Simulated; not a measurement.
# RbBr: Wannier runs under varied settings

Aim: run 1 Wannier input for RbBr as typed, and read from each log whether it ends well.

The COD entry's cell or inner coordinates are ideal or old and differ from later refinements, so a difference from it is no clean test against experiment.

Computed with an electronic-structure code (plane waves, PAW; settings as the input shows, unless a step's input says otherwise).

## 1. The starting structure

Symmetry: Fm-3m, No. 225, cubic system. Conventional cell: a = 6.922 Å, b = 6.922 Å, c = 6.922 Å, α = 90.00°, β = 90.00°, γ = 90.00°. Rb (site symmetry m-3m) has 6 Br at 3.46 Å in its first shell of neighbours. Br (site symmetry m-3m) is surrounded by 6 Rb at 3.46 Å.

Coordinates:

```
Rb Br
1.0
     0.00000    3.46083    3.46083
     3.46083    0.00000    3.46083
     3.46083    3.46083    0.00000
Rb Br
1 1
Direct
  0.00000 0.00000 0.00000
  0.50000 0.50000 0.50000
```

The cell was relaxed beforehand with r2SCAN; those runs aren't shown.

## 2. Run 1

input.yaml reads:

```yaml
crystal:
  lattice:
    - [0.0, 3.4608320474, 3.4608320474]
    - [3.4608320474, 0.0, 3.4608320474]
    - [3.4608320474, 3.4608320474, 0.0]
  atoms:
    - { symbol: Rb, position: [0.0, 0.0, 0.0] }
    - { symbol: Br, position: [0.5, 0.5, 0.5] }
kpoints:
  mp_grid: { grid: [6, 6, 6] }
  band_path:
    path:
      - [[0.0, 0.0, 0.0], [0.5, -8.767998878772e-35, 0.5], [0.625, 0.25, 0.625]]
      - [[0.375, 0.375, 0.75], [0.0, 0.0, 0.0], [0.5, 0.5, 0.5], [0.5, 0.25, 0.75], [0.5, -8.767998878772e-35, 0.5]]
    npoints: 10
hamiltonian:
  xc: pbe
scf:
  occupations: { method: fixed }
  n_extra_bands: 6
output:
  forces: false
  stress: false
  eigenvalues: true
  wannier:
    kmesh: [4, 4, 4]
    projections: [{ species: Si, l: p }]
    minimise: true
    write_hr: true
    conv_tol: 1.0e-08
    max_iter: 1000
    disentanglement: { window: [-8.98, 17.32], frozen_window: [-5.98, 6.12] }
```

Launch:

```bash
dft run input.yaml --threads 4 --pin off --max-ram 3686MiB --backend cpu --events-out ev --progress --plain --runs-dir out
```

Output:

```text
Error: inconsistent input (output.wannier.projections[].species, crystal.atoms): output.wannier: Si is not a species of this cell
```

Run time: 0.08 s. Hardware: 4 threads of Arm Neoverse N1, shared host; peak memory 0.072 GiB.

What is wrong: The program refused the input. The projections name an element that isn't in the cell. Cure: name an element of the cell.

## 3. How the runs ended

| run | settings | ended | fault | time |
| --- | --- | --- | --- | --- |
| 1 | PBE, 0 functions, 4×4×4, window -8.98 to 17.32 eV, frozen -5.98 to 6.12 eV | refused | the projections name an element that isn't in the cell | 0.08 s |

1 refused. No run passed without a fault or warning, so no result is quoted.
